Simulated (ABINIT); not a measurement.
# MnS (Fm-3m) in ABINIT: notebook

Runs on MnS. Level: LDA. Tasks: relaxation of cell and atoms, single point.

Program: ABINIT 10.8.3 (patched build). These are calculated values, not measurements. Logs are shortened: lines on timing, memory, paths and dates and some standing lists are left out, and cuts for length are marked. The log counts tension as positive stress, the text compression.

### Step 1. The structure

Symmetry: Fm-3m, No. 225, cubic system. Conventional cell: a = 5.209 Å, b = 5.209 Å, c = 5.209 Å, α = 90.00°, β = 90.00°, γ = 90.00°. Mn (site symmetry m-3m) has 6 S at 2.60 Å as nearest neighbours. S (site symmetry m-3m) is surrounded by 6 Mn at 2.60 Å.

### Step 2. Relaxation of cell and atoms, LDA, collinear spin, ferromagnetic start

run.abi reads:

```
pp_dirpath "./"
pseudos "Mn.upf, S.upf"

acell 3*1.0
rprim
     0.0000000000     4.9217916916     4.9217916916
     4.9217916916     0.0000000000     4.9217916916
     4.9217916916     4.9217916916     0.0000000000
ntypat 2
znucl 25 16
natom 2
typat 1 2
chkprim 0
chksymtnons 0
tolsym 1.0e-6
xred
            0.0            0.0            0.0
            1/2            1/2            1/2

ecut 1306.146540 eV
ecutsm 0.5

kptopt 1
ngkpt 7 7 7
nshiftk 1
shiftk 0.0 0.0 0.0

ixc 7

nband 16
occopt 3
tsmear 0.05 eV

nsppol 2
spinat
     0.0000000000     0.0000000000     4.0000000000
     0.0000000000     0.0000000000     0.0000000000

nstep 80
tolvrs 1.0e-12

iomode 3
prteig 0
prtebands 0
prtwf 0
prtden 0

ionmov 2
optcell 2
ntime 50
tolmxf 2.0e-5
dilatmx 1.08
```

Potentials or basis: PseudoDojo NC SR LDA v0.4.1 standard.

Launch:

```console
mpirun --bind-to none -np 4 abinit run.abi > log 2>&1
```

run.abo:

```text
.Version 10.8.3 of ABINIT
 Symmetries : space group Fm -3 m (#225); Bravais cF (face-center cubic)
================================================================================
 Values of the parameters that define the memory need of the present run
     intxc =       0    ionmov =       2      iscf =       7    lmnmax =       6
     lnmax =       6     mgfft =      48  mpssoang =       3    mqgrid =    3001
     natom =       2  nloc_mem =       1    nspden =       2   nspinor =       1
    nsppol =       2      nsym =      48    n1xccc =    2501    ntypat =       2
    occopt =       3   xclevel =       1
       mpw =        4797          nfft =      110592          nkpt =          20
================================================================================
================================================================================

--------------------------------------------------------------------------------
------------- Echo of variables that govern the present computation ------------
--------------------------------------------------------------------------------
 -outvars: echo values of preprocessed input variables --------
            acell      1.0000000000E+00  1.0000000000E+00  1.0000000000E+00 Bohr
              amu      5.49380500E+01  3.20660000E+01
          chkprim           0
      chksymtnons           0
          dilatmx      1.08000000E+00
             ecut      4.80000000E+01 Hartree
           ecutsm      5.00000000E-01 Hartree
           ionmov           2
              ixc           7
         kptrlatt        7    0    0      0    7    0      0    0    7
          kptrlen      4.87232519E+01
            natom           2
            nband          16
            ngfft          48      48      48
             nkpt          20
           nspden           2
           nsppol           2
            nstep          80
             nsym          48
            ntime          50
           ntypat           2
           occopt           3
          optcell           2
           prtden           0
        prtebands           0
           prteig           0
            prtwf           0
            rprim      0.0000000000E+00  4.9217916916E+00  4.9217916916E+00
                       4.9217916916E+00  0.0000000000E+00  4.9217916916E+00
                       4.9217916916E+00  4.9217916916E+00  0.0000000000E+00
          spgroup         225
           spinat      0.0000000000E+00  0.0000000000E+00  4.0000000000E+00
                       0.0000000000E+00  0.0000000000E+00  0.0000000000E+00
           tolmxf      2.00000000E-05
           tolsym      1.00000000E-06
           tolvrs      1.00000000E-12
           tsmear      1.83746611E-03 Hartree
            typat      1  2
           xangst      0.0000000000E+00  0.0000000000E+00  0.0000000000E+00
                       2.6044999982E+00  2.6044999982E+00  2.6044999982E+00
            xcart      0.0000000000E+00  0.0000000000E+00  0.0000000000E+00
                       4.9217916916E+00  4.9217916916E+00  4.9217916916E+00
             xred      0.0000000000E+00  0.0000000000E+00  0.0000000000E+00
                       5.0000000000E-01  5.0000000000E-01  5.0000000000E-01
            znucl       25.00000   16.00000

================================================================================

 chkinp: Checking input parameters for consistency.

================================================================================
== DATASET  1 ==================================================================

--- !DatasetInfo
iteration_state: {dtset: 1, }
dimensions: {natom: 2, nkpt: 20, mband: 16, nsppol: 2, nspinor: 1, nspden: 2, mpw: 4797, }
cutoff_energies: {ecut:  48.0, pawecutdg:  -1.0, }
electrons: {nelect:   2.10000000E+01, charge:   0.00000000E+00, occopt:   3.00000000E+00, tsmear:   1.83746611E-03, }
meta: {optdriver: 0, ionmov: 2, optcell: 2, iscf: 7, paral_kgb: 0, }
...

 Exchange-correlation functional for the present dataset will be:
  LDA: Perdew-Wang 92 LSD fit to Ceperley-Alder data - ixc=7
  J.P.Perdew and Y.Wang, PRB 45, 13244 (1992)

 Real(R)+Recip(G) space primitive vectors, cartesian coordinates (Bohr,Bohr^-1):
 R(1)=  0.0000000  4.9217917  4.9217917  G(1)= -0.1015890  0.1015890  0.1015890
 R(2)=  4.9217917  0.0000000  4.9217917  G(2)=  0.1015890 -0.1015890  0.1015890
 R(3)=  4.9217917  4.9217917  0.0000000  G(3)=  0.1015890  0.1015890 -0.1015890
 Unit cell volume ucvol=  2.3845129E+02 bohr^3
 Angles (23,13,12)=  6.00000000E+01  6.00000000E+01  6.00000000E+01 degrees

 getcut: wavevector=  0.0000  0.0000  0.0000  ngfft=  48  48  48
         ecut(hartree)=     55.987   => boxcut(ratio)=   2.04736
[... 16 lines left out ...]

=== [ionmov= 2] Broyden-Fletcher-Goldfarb-Shanno method (forces)
================================================================================

--- Iteration: ( 1/50) Internal Cycle: (1/1)
--------------------------------------------------------------------------------

---SELF-CONSISTENT-FIELD CONVERGENCE--------------------------------------------
[... 527 lines left out ...]
  0.00000000000000E+00  4.50829390229742E+00  4.50829390229742E+00
  4.50829390229742E+00  0.00000000000000E+00  4.50829390229742E+00
  4.50829390229742E+00  4.50829390229742E+00  0.00000000000000E+00
 Unitary Cell Volume (ucvol) [Bohr^3]=  1.83259567568205E+02
 Angles (23,13,12)= [degrees]
  6.00000000000000E+01  6.00000000000000E+01  6.00000000000000E+01
 Lengths [Bohr]
  6.37569037979293E+00  6.37569037979293E+00  6.37569037979293E+00
 Stress tensor in cartesian coordinates (strten) [Ha/bohr^3]
 -1.92044410003700E-05  0.00000000000000E+00  0.00000000000000E+00
  0.00000000000000E+00 -1.92044410003579E-05  0.00000000000000E+00
  0.00000000000000E+00  0.00000000000000E+00 -1.92044410003752E-05
 Total energy (etotal) [Ha]= -1.19889101870949E+02

 Difference of energy with previous step (new-old):
           Absolute (Ha)= 5.20414E-06
           Relative     = 4.34079E-08

--- Iteration: ( 6/50) Internal Cycle: (1/1)
--------------------------------------------------------------------------------

---SELF-CONSISTENT-FIELD CONVERGENCE--------------------------------------------
[... 97 lines left out ...]
 Difference of energy with previous step (new-old):
           Absolute (Ha)=-7.23124E-06
           Relative     =-6.03161E-08

 At Broyd/MD step   6, gradients are converged :
  max grad (force/stress) = 1.6544E-05 < tolmxf= 2.0000E-05 ha/bohr (free atoms)

================================================================================

 ----iterations are completed or convergence reached----

 Mean square residual over all n,k,spin=   73.208E-15; max=  16.877E-12
 reduced coordinates (array xred) for    2 atoms
       0.000000000000      0.000000000000      0.000000000000
       0.500000000000      0.500000000000      0.500000000000
 rms dE/dt=  0.0000E+00; max dE/dt=  0.0000E+00; dE/dt below (all hartree)
    1       0.000000000000      0.000000000000      0.000000000000
    2       0.000000000000      0.000000000000      0.000000000000

 cartesian coordinates (angstrom) at end:
    1      0.00000000000000     0.00000000000000     0.00000000000000
    2      2.38901083909589     2.38901083909589     2.38901083909589

 cartesian forces (hartree/bohr) at end:
    1     -0.00000000000000    -0.00000000000000    -0.00000000000000
    2     -0.00000000000000    -0.00000000000000    -0.00000000000000
 frms,max,avg= 0.0000000E+00 0.0000000E+00   0.000E+00  0.000E+00  0.000E+00 h/b

 cartesian forces (eV/Angstrom) at end:
    1     -0.00000000000000    -0.00000000000000    -0.00000000000000
    2     -0.00000000000000    -0.00000000000000    -0.00000000000000
 frms,max,avg= 0.0000000E+00 0.0000000E+00   0.000E+00  0.000E+00  0.000E+00 e/A
 length scales=  6.384574887177  6.384574887177  6.384574887177 bohr
              =  3.378571529306  3.378571529306  3.378571529306 angstroms
 Fermi (or HOMO) energy (hartree) =   0.38528   Average Vxc (hartree)=  -0.46040
 Magnetization (Bohr magneton)=  3.42152664E+00
 Total spin up =  1.22107633E+01   Total spin down =  8.78923668E+00
 Eigenvalues (hartree) for nkpt=  20  k points, SPIN UP:
 kpt#   1, nband= 16, wtk=  0.00292, kpt=  0.0000  0.0000  0.0000 (reduced coord)
  -2.56553   -1.43421   -1.43421   -1.43421   -0.21678    0.26833    0.26833    0.26833
   0.27296    0.27296    0.31058    0.31058    0.31058    0.53781    0.72864    0.72864
      occupation numbers for kpt#   1
   1.00000    1.00000    1.00000    1.00000    1.00000    1.00000    1.00000    1.00000
   1.00000    1.00000    1.00000    1.00000    1.00000    0.00000    0.00000    0.00000
 prteigrs : prtvol=0 or 1, do not print more k-points.

 Eigenvalues (hartree) for nkpt=  20  k points, SPIN DOWN:
 kpt#   1, nband= 16, wtk=  0.00292, kpt=  0.0000  0.0000  0.0000 (reduced coord)
  -2.45347   -1.31798   -1.31798   -1.31798   -0.20728    0.31803    0.31803    0.31803
   0.35829    0.35829    0.35829    0.36243    0.36243    0.55714    0.76621    0.76621
      occupation numbers for kpt#   1
   1.00000    1.00000    1.00000    1.00000    1.00000    1.00000    1.00000    1.00000
   1.00000    1.00000    1.00000    1.00000    1.00000    0.00000    0.00000    0.00000
 prteigrs : prtvol=0 or 1, do not print more k-points.

--- !EnergyTerms
iteration_state     : {dtset: 1, itime: 6, icycle: 1, }
comment             : Components of total free energy in Hartree
kinetic             :  5.25542264859828E+01
hartree             :  3.26313694121823E+01
xc                  : -2.14065101233826E+01
Ewald energy        : -7.71279993746016E+01
psp_core            :  2.85088850210686E+00
local_psp           : -1.03165313231866E+02
non_local_psp       : -6.22530693733241E+00
internal            : -1.19888645266910E+02
'-kT*entropy'       : -4.63835279424810E-04
total_energy        : -1.19889109102190E+02
total_energy_eV     : -3.26234885446625E+03
band_energy         : -1.08757879436969E+01
...

 Cartesian components of stress tensor (hartree/bohr^3)
  sigma(1 1)=  1.65436340E-07  sigma(3 2)=  0.00000000E+00
  sigma(2 2)=  1.65436340E-07  sigma(3 1)=  0.00000000E+00
  sigma(3 3)=  1.65436340E-07  sigma(2 1)=  0.00000000E+00

-Cartesian components of stress tensor (GPa)         [Pressure= -4.8673E-03 GPa]
- sigma(1 1)=  4.86730517E-03  sigma(3 2)=  0.00000000E+00
- sigma(2 2)=  4.86730517E-03  sigma(3 1)=  0.00000000E+00
- sigma(3 3)=  4.86730517E-03  sigma(2 1)=  0.00000000E+00

== END DATASET(S) ==============================================================
================================================================================

 -outvars: echo values of variables after computation  --------
            acell      6.3845748872E+00  6.3845748872E+00  6.3845748872E+00 Bohr
           etotal     -1.1988910910E+02
            fcart     -0.0000000000E+00 -0.0000000000E+00 -0.0000000000E+00
                      -0.0000000000E+00 -0.0000000000E+00 -0.0000000000E+00
            rprim      0.0000000000E+00  7.0710678119E-01  7.0710678119E-01
                       7.0710678119E-01  0.0000000000E+00  7.0710678119E-01
                       7.0710678119E-01  7.0710678119E-01  0.0000000000E+00
           strten      1.6543634002E-07  1.6543634002E-07  1.6543634002E-07
                       0.0000000000E+00  0.0000000000E+00  0.0000000000E+00
           xangst      0.0000000000E+00  0.0000000000E+00  0.0000000000E+00
                       2.3890108391E+00  2.3890108391E+00  2.3890108391E+00
             xred      0.0000000000E+00  0.0000000000E+00  0.0000000000E+00
                       5.0000000000E-01  5.0000000000E-01  5.0000000000E-01
 Calculation completed.
```

Wall time 3.9 min (4 MPI ranks of Arm Neoverse V1, shared host); peak memory 0.48 GiB.

Results:

```
Free energy                            : -3262.3489 eV
Relaxed volume                         : 13.63 Å³/atom
Relaxed cell                           : a = 3.379 Å, b = 3.379 Å, c = 3.379 Å, α = 60.00°, β = 60.00°, γ = 60.00°
Space group after relaxing (to 0.05 Å) : Fm-3m (No. 225)
Energy gained by relaxing              : 156.6 meV/atom
Ionic steps                            : 6
Pressure after relaxing                : 0.0 GPa
Band gap on the k mesh                 : none (metal or under the smearing width)
Net moment                             : 3.42 μB per cell
Site moments                           : Mn +3.05; S +0.06 μB
```

The path:
| step | energy change (eV) | largest force (eV/Å) | pressure (GPa) | volume (Å³) |
| --- | --- | --- | --- | --- |
| 1 | 0.0000 | 0.0000 | -11.26 | 35.33 |
| 2 | -0.0789 | 0.0000 | -9.70 | 34.13 |
| 3 | -0.2979 | 0.0000 | -2.25 | 28.57 |
| 4 | -0.3131 | 0.0000 | -0.29 | 27.33 |
| 5 | -0.3130 | 0.0000 | 0.56 | 27.16 |
| 6 | -0.3132 | 0.0000 | 0.00 | 27.27 |

Final structure:
```xyz
2
Lattice="0.0000 2.3890 2.3890 2.3890 0.0000 2.3890 2.3890 2.3890 0.0000" Properties=species:S:1:pos:R:3 pbc="T T T"
Mn    0.0000    0.0000    0.0000
S     2.3890    2.3890    2.3890
```

Caveat: the volume moved by over 15 %; the volume moved by -23 % from the deposited cell, more than functionals usually miss; a cell with one magnetic atom can't hold antiferromagnetic order, which such compounds often take; semilocal functionals often make such compounds metallic where correlation or magnetic order opens a gap, which also shifts bond lengths. With open d or f shells a metallic result of LDA can be an artefact of self-interaction; +U or a hybrid may open a gap.

[end of part 1 of 2]
